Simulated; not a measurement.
Crystal: MgI2.

```xyz
3
Lattice="4.1400 0.0000 0.0000 -2.0700 3.5853 0.0000 0.0000 0.0000 6.8800" Properties=species:S:1:pos:R:3 pbc="T T T"
I     2.0700    1.1951    5.1600
I     0.0000    2.3902    1.7200
Mg    0.0000    0.0000    0.0000
```

* Program: an electronic-structure code
* Task: relaxation of cell and atoms
* Functional: revPBE
* Potentials or basis: built-in PAW
* Cutoff: 420 eV (not typed: the program's choice for these potentials)
* k mesh: 8 × 8 × 4
* Occupations: fermi-dirac, width 0.05 eV
* Spin: no spin polarisation

At the start: volume 34.04 Å³/atom.

How do energy, volume and symmetry change on relaxing?

It ends after 18 steps and the volume is 49.38 Å³/atom (+45.1 %); space group P-3m1 (No. 164, to 0.05 Å).

The path:
```tsv
step	energy change (eV)	largest force (eV/Å)	volume (Å³)
1	0.0000	0.2198	102.12
2	-0.0799	0.3241	113.85
3	-0.1156	0.0725	116.72
4	-0.1354	0.0339	121.94
5	-0.1384	0.0024	126.13
6	-0.1394	0.0009	124.52
7	-0.1394	0.0001	124.74
8	-0.1468	0.0007	124.74
9	-0.1514	0.0031	127.42
10	-0.1567	0.0079	132.56
11	-0.1584	0.0071	137.85
12	-0.1584	0.0001	138.07
13	-0.1599	0.0001	138.07
14	-0.1604	0.0068	140.46
15	-0.1608	0.0096	144.39
16	-0.1608	0.0075	147.65
17	-0.1607	0.0007	148.14
18	-0.1613	0.0007	148.14
```

Final structure:
```
I Mg
1.0
     4.26758    0.00000    0.00000
    -2.13379    3.69584    0.00000
     0.00000    0.00000    9.39273
I Mg
2 1
Direct
  0.66667 0.33333 0.82146
  0.33333 0.66667 0.17854
  0.00000 0.00000 0.00000
```

Caveat: the volume moved by over 15 %; the plane-wave basis is chosen anew once the cell has moved, so the energies of steps on either side of that aren't comparable; this functional lacks dispersion, which binds the layers, so the pressure and a relaxed spacing across them are unreliable, and here the layers came unbound; the PAW data sets come from PBE, with cores solved anew for the run's functional, which leaves a small shift of forces and pressure.

Run time: the revPBE cell relaxation behind this (3 atoms in its input) took 61 s of wall time on 2 threads of Arm Neoverse V2, with a peak memory of 0.47 GiB. Command: `dft run input.yaml --threads 2 --pin off --max-ram 5632MiB --backend cpu --events-out ev --progress --plain --runs-dir out`. The host was shared, and the program was a development build.
